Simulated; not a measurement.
# P4S5: a listed cell, distorted in several ways, part 2 of 2

Aim: see how energy, forces, stress and gap of P4S5 answer to random distortions, distortions that keep the symmetry, other functionals. Nothing is relaxed unless a step says so.

DFT PBE+D3(BJ), scalar-relativistic, plane waves, PAW. Earlier steps stand in the parts before.

## (4) A change within the space group

The change: strain xx, yy, zz, yz, xz, xy = +3.9, +7.9, +2.6, +0.0, +4.0, +0.0 %; atoms moved by 0.25 Å root mean square, at most 0.30 Å.

File input.yaml:

```yaml
crystal:
  lattice:
    - [6.63759599, 0.0, 0.25556]
    - [0.0, 11.83681006, 0.0]
    - [-2.7355167101, 0.0, 6.0040789268]
  atoms:
    - { symbol: P, position: [0.377121914, 0.1597508434, 0.8451259708] }
    - { symbol: P, position: [0.622878086, 0.6597508434, 0.1548740292] }
    - { symbol: P, position: [0.622878086, 0.8402491566, 0.1548740292] }
    - { symbol: P, position: [0.377121914, 0.3402491566, 0.8451259708] }
    - { symbol: P, position: [0.911144164, 0.25, 0.7734522916] }
    - { symbol: P, position: [0.088855836, 0.75, 0.2265477084] }
    - { symbol: P, position: [0.2715612612, 0.25, 0.317700276] }
    - { symbol: P, position: [0.7284387388, 0.75, 0.682299724] }
    - { symbol: S, position: [0.2154248773, 0.1108381972, 0.5483371244] }
    - { symbol: S, position: [0.7845751227, 0.6108381972, 0.4516628756] }
    - { symbol: S, position: [0.7845751227, 0.8891618028, 0.4516628756] }
    - { symbol: S, position: [0.2154248773, 0.3891618028, 0.5483371244] }
    - { symbol: S, position: [0.7376458157, 0.0847153039, 0.8950198278] }
    - { symbol: S, position: [0.2623541843, 0.5847153039, 0.1049801722] }
    - { symbol: S, position: [0.2623541843, 0.9152846961, 0.1049801722] }
    - { symbol: S, position: [0.7376458157, 0.4152846961, 0.8950198278] }
    - { symbol: S, position: [0.6331943695, 0.25, 0.4072800022] }
    - { symbol: S, position: [0.3668056305, 0.75, 0.5927199978] }
basis:
  ecutwfc: 420
kpoints:
  mp_grid: { grid: [6, 4, 6] }
hamiltonian:
  xc: pbe
  dispersion: d3bj
scf:
  occupations: { method: gaussian, width: 0.02 }
output:
  forces: true
  stress: true
  eigenvalues: true
```

Command:

```sh
> dft run input.yaml --threads 4 --pin off --max-ram 7168MiB --backend cpu --events-out ev --progress --plain --runs-dir out
```

Log, cut to the lines that bear on the results:

```text
Warning: RAYON_NUM_THREADS=4 ignored (pool sized by the plan → 4); use --threads N
[...]
Pseudopotentials: kind: paw
Pseudopotential: P, paw, valence charge 5, recommended cutoff 420 eV (normal), P.paw
Pseudopotential: S, paw, valence charge 6, recommended cutoff 420 eV (normal), S.paw
Functional definition: PBE
[...]
Crystal: 18 atoms, lattice volume = 480.003 Å³
Basis set: ecut = 420 eV, 9397 PW (Γ), exchange–correlation on 90×160×90 points (8 copies of the dense FFT grid, shifted against one another)
Bands: 68, of which v1, the nominal top of the filled ones, is band 50 counted from 1 (49 counted from 0)
Symmetry: 4 space group operations
Space group: P21/m (ITA 11), of the structure as read, at distance tolerance 7.8e-5 Å
k-points: 60 of 144
[...]
SCF iter   1: F=—  HF=-15065.779692 eV  |F-HF|=—  |Δ(HF+E_count)|=         —  Δρ=3.75e-3  dr2=8.77e-2  ethr=1.77e-3  ⟨swp⟩=7.8  Hψ=21547  notcnv=0  defer=75
[...]
SCF iter   9: F=-15065.756473 eV  HF=-15065.756473 eV  |F-HF|=2.03e-8  |Δ(HF+E_count)|=   1.57e-7  Δρ=1.35e-6  dr2=1.52e-8  ethr=1.00e-10  ⟨swp⟩=11.3  Hψ=16011  notcnv=0
[...]
SCF converged after 9 iterations
Free energy (F): -15065.756473 eV
[...]
E sigma→0 (E₀):  -15065.756473 eV
Fermi energy:    3.158675 eV
[...]
--- Forces (eV/Å), atoms counted from 1 ---
  atom   1  P      1.96903067    -1.82217041     2.71742924
  atom   2  P     -1.96903067    -1.82217041    -2.71742924
  atom   3  P     -1.96903067     1.82217041    -2.71742924
  atom   4  P      1.96903067     1.82217041     2.71742924
  atom   5  P     -3.83374285     0.00000000    -0.33243197
  atom   6  P      3.83374285     0.00000000     0.33243197
  atom   7  P      0.80659668     0.00000000     2.20182335
  atom   8  P     -0.80659668     0.00000000    -2.20182335
[...]
--- Stress (GPa, compression-positive) ---
      -11.538121       0.000000       0.057133
        0.000000      -5.279810       0.000000
        0.057133       0.000000       1.901448
  P = ⅓ Tr σ = -4.9722 GPa (-49.722 kbar)
--- Band table (eV; the first three rows and the last of 60) ---
[...]
```

It took 33 s on 4 threads of Arm Neoverse V2, shared host; peak memory 2 GiB.

## (5) Another functional, on a distorted cell: r2SCAN

Against the listed cell: strain xx, yy, zz, yz, xz, xy = -5.1, +3.6, -5.7, +0.0, -0.7, +0.0 %; atoms moved by 0.25 Å root mean square, at most 0.42 Å.

File input.yaml:

```yaml
crystal:
  lattice:
    - [6.06431102, 0.0, -0.04370076]
    - [0.0, 11.35935042, 0.0]
    - [-2.7578851889, 0.0, 5.6384844051]
  atoms:
    - { symbol: P, position: [0.414752529, 0.1298085528, 0.8543659075] }
    - { symbol: P, position: [0.585247471, 0.6298085528, 0.1456340925] }
    - { symbol: P, position: [0.585247471, 0.8701914472, 0.1456340925] }
    - { symbol: P, position: [0.414752529, 0.3701914472, 0.8543659075] }
    - { symbol: P, position: [0.8337394754, 0.25, 0.7960332865] }
    - { symbol: P, position: [0.1662605246, 0.75, 0.2039667135] }
    - { symbol: P, position: [0.2672338474, 0.25, 0.3542195354] }
    - { symbol: P, position: [0.7327661526, 0.75, 0.6457804646] }
    - { symbol: S, position: [0.1904407042, 0.1005725137, 0.5118599747] }
    - { symbol: S, position: [0.8095592958, 0.6005725137, 0.4881400253] }
    - { symbol: S, position: [0.8095592958, 0.8994274863, 0.4881400253] }
    - { symbol: S, position: [0.1904407042, 0.3994274863, 0.5118599747] }
    - { symbol: S, position: [0.7411748121, 0.0991253673, 0.8863888846] }
    - { symbol: S, position: [0.2588251879, 0.5991253673, 0.1136111154] }
    - { symbol: S, position: [0.2588251879, 0.9008746327, 0.1136111154] }
    - { symbol: S, position: [0.7411748121, 0.4008746327, 0.8863888846] }
    - { symbol: S, position: [0.7074258996, 0.25, 0.4796780786] }
    - { symbol: S, position: [0.2925741004, 0.75, 0.5203219214] }
basis:
  ecutwfc: 500
kpoints:
  mp_grid: { grid: [6, 4, 6] }
hamiltonian:
  xc: r2scan
scf:
  occupations: { method: gaussian, width: 0.02 }
output:
  forces: true
  stress: true
  eigenvalues: true
```

Command:

```sh
> dft run input.yaml --threads 4 --pin off --max-ram 7168MiB --backend cpu --events-out ev --progress --plain --runs-dir out
```

Log, cut to the lines that bear on the results:

```text
Warning: RAYON_NUM_THREADS=4 ignored (pool sized by the plan → 4); use --threads N
[...]
[... 1 set-up line as earlier in the session ...]
Pseudopotential: P, paw, valence charge 5, recommended cutoff 500 eV (meta_gga), P.paw
Pseudopotential: S, paw, valence charge 6, recommended cutoff 500 eV (meta_gga), S.paw
Functional definition: r2SCAN
[...]
Crystal: 18 atoms, lattice volume = 387.047 Å³
Basis set: ecut = 500 eV, 9813 PW (Γ), exchange–correlation on 180×360×192 points (64 copies of the dense FFT grid, shifted against one another)
Bands: 68, of which v1, the nominal top of the filled ones, is band 50 counted from 1 (49 counted from 0)
[... 1 set-up line as earlier in the session ...]
Space group: P21/m (ITA 11), of the structure as read, at distance tolerance 7.3e-5 Å
k-points: 60 of 144
[...]
SCF converged after 8 iterations
Free energy (F): -15126.086385 eV
[...]
E sigma→0 (E₀):  -15126.086385 eV
Fermi energy:    5.792236 eV
[...]
--- Forces (eV/Å), atoms counted from 1 ---
  atom   1  P     -3.57317354     1.46307883     2.03282547
  atom   2  P      3.57317354     1.46307883    -2.03282547
  atom   3  P      3.57317354    -1.46307883    -2.03282547
  atom   4  P     -3.57317354    -1.46307883     2.03282547
  atom   5  P      4.52364580     0.00000000     5.59035373
  atom   6  P     -4.52364580    -0.00000000    -5.59035373
  atom   7  P      0.90330830    -0.00000000    -1.81685804
  atom   8  P     -0.90330830     0.00000000     1.81685804
[...]
--- Stress (GPa, compression-positive) ---
       17.420285       0.000000       0.989482
        0.000000       2.967183       0.000000
        0.989482       0.000000      26.378452
  P = ⅓ Tr σ = 15.5886 GPa (155.886 kbar)
--- Band table (eV; the first three rows and the last of 60) ---
[...]
```

Wall time 51 s (4 threads of Arm Neoverse V2, shared host); peak memory 2.8 GiB.

## (6) Random moves and strain, cell strained

Against the listed cell: strain xx, yy, zz, yz, xz, xy = -3.1, -3.2, -2.5, -0.4, -0.5, -0.5 %; atoms moved by 0.03 Å root mean square, at most 0.05 Å.

File input.yaml:

```yaml
crystal:
  lattice:
    - [6.18896041, -0.031945, -0.02926162]
    - [-0.05483, 10.61541698, -0.04320604]
    - [-2.8002616599, -0.0091746795, 5.8260560134]
  atoms:
    - { symbol: P, position: [0.4265957778, 0.1443710378, 0.8615158873] }
    - { symbol: P, position: [0.57792321, 0.6420438446, 0.1459639963] }
    - { symbol: P, position: [0.5749228482, 0.8556289622, 0.1410036878] }
    - { symbol: P, position: [0.4179145683, 0.3548638701, 0.8526168555] }
    - { symbol: P, position: [0.8702836893, 0.2539130038, 0.7737367297] }
    - { symbol: P, position: [0.1272580622, 0.7500145906, 0.2282175345] }
    - { symbol: P, position: [0.2851442382, 0.2495312785, 0.3383118533] }
    - { symbol: P, position: [0.7182365802, 0.7490917381, 0.6599938918] }
    - { symbol: S, position: [0.225449234, 0.104957122, 0.5158486469] }
    - { symbol: S, position: [0.7795626321, 0.6049051432, 0.4817307493] }
    - { symbol: S, position: [0.7781113452, 0.8935400511, 0.4849682859] }
    - { symbol: S, position: [0.228761181, 0.3957942914, 0.514832094] }
    - { symbol: S, position: [0.7684833924, 0.1033585446, 0.9212817998] }
    - { symbol: S, position: [0.2315666027, 0.6056447018, 0.0816873399] }
    - { symbol: S, position: [0.2280105407, 0.8951596024, 0.0791862171] }
    - { symbol: S, position: [0.7713026296, 0.3954833303, 0.9203323461] }
    - { symbol: S, position: [0.6432536558, 0.2504313332, 0.4228611961] }
    - { symbol: S, position: [0.3472159301, 0.7512675543, 0.575909211] }
basis:
  ecutwfc: 420
kpoints:
  mp_grid: { grid: [6, 4, 6] }
hamiltonian:
  xc: pbe
  dispersion: d3bj
scf:
  occupations: { method: gaussian, width: 0.02 }
output:
  forces: true
  stress: true
  eigenvalues: true
```

Command:

```sh
> dft run input.yaml --threads 4 --pin off --max-ram 7168MiB --backend cpu --events-out ev --progress --plain --runs-dir out
```

Log, cut to the lines that bear on the results:

```text
Warning: RAYON_NUM_THREADS=4 ignored (pool sized by the plan → 4); use --threads N
[...]
[... 4 set-up lines as earlier in the session ...]
[...]
Crystal: 18 atoms, lattice volume = 381.876 Å³
Basis set: ecut = 420 eV, 7451 PW (Γ), exchange–correlation on 90×144×90 points (8 copies of the dense FFT grid, shifted against one another)
Bands: 68, of which v1, the nominal top of the filled ones, is band 50 counted from 1 (49 counted from 0)
Symmetry: 1 space group operations
Space group: P1 (ITA 1), of the structure as read, at distance tolerance 7.3e-5 Å
k-points: 76 of 144 (time reversal used)
[...]
SCF iter   8: F=-15072.524002 eV  HF=-15072.524002 eV  |F-HF|=1.30e-8  |Δ(HF+E_count)|=   7.71e-8  Δρ=1.61e-6  dr2=1.70e-8  ethr=1.00e-10  ⟨swp⟩=12.0  Hψ=21791  notcnv=0
[...]
SCF converged after 8 iterations
Free energy (F): -15072.524002 eV
[...]
E sigma→0 (E₀):  -15072.524002 eV
Fermi energy:    5.950641 eV
[...]
--- Forces (eV/Å), atoms counted from 1 ---
  atom   1  P     -1.36102411    -0.23349908     0.47416772
  atom   2  P      1.21004299     0.17324743    -1.46883136
  atom   3  P      1.10523455     0.09828119    -0.79952492
  atom   4  P     -0.80107046     0.33122912     1.35363630
  atom   5  P      1.65695745    -0.75310235    -0.04238128
  atom   6  P     -1.64041505    -0.03231621    -0.12127034
  atom   7  P     -0.28777572    -0.14273684    -1.49177317
  atom   8  P     -0.61428987    -0.08181441     1.47674165
[...]
--- Stress (GPa, compression-positive) ---
        8.317993       0.003569       0.507137
        0.003569       6.902706       0.367111
        0.507137       0.367111       8.020987
  P = ⅓ Tr σ = 7.7472 GPa (77.472 kbar)
--- Band table (eV; the first three rows and the last of 76) ---
[...]
```

It took 45 s on 4 threads of Arm Neoverse V2, shared host; peak memory 1.7 GiB.

## (7) Summary of results

This closing draws on all 2 parts.

| step | case | energy (meV/atom) | pressure (GPa) | largest force (eV/Å) | gap on the mesh (eV) |
| --- | --- | --- | --- | --- | --- |
|  | listed cell, run earlier | 0 | 0.9 | 0.40 | 2.25 |
| 2 | a change within the space group | +69.6 | 0.8 | 1.97 | 1.12 |
| 4 | a change within the space group | +428.9 | -5.0 | 3.85 | 0.89 |
| 5 | another functional, on a distorted cell: r2SCAN | n/a | 15.6 | 9.02 | 0.87 |
| 6 | random moves and strain, cell strained | +53.0 | 7.7 | 1.91 | 2.29 |

Energies are counted from the listed cell, with the smearing taken to zero. Other atoms or functionals have another zero of energy (n/a). 

The listed cell carries 0.9 GPa and forces up to 0.40 eV/Å at this level, so it is not this functional's equilibrium. The comparable points lie above the listed cell. The costliest is step 4, at 429 meV/atom. Among the distorted cells of the listed formula and level the gap runs from 0.89 eV to 2.29 eV.

These are semilocal Kohn-Sham gaps, which aren't the measured quantity. Such gaps usually fall short of the measured ones.
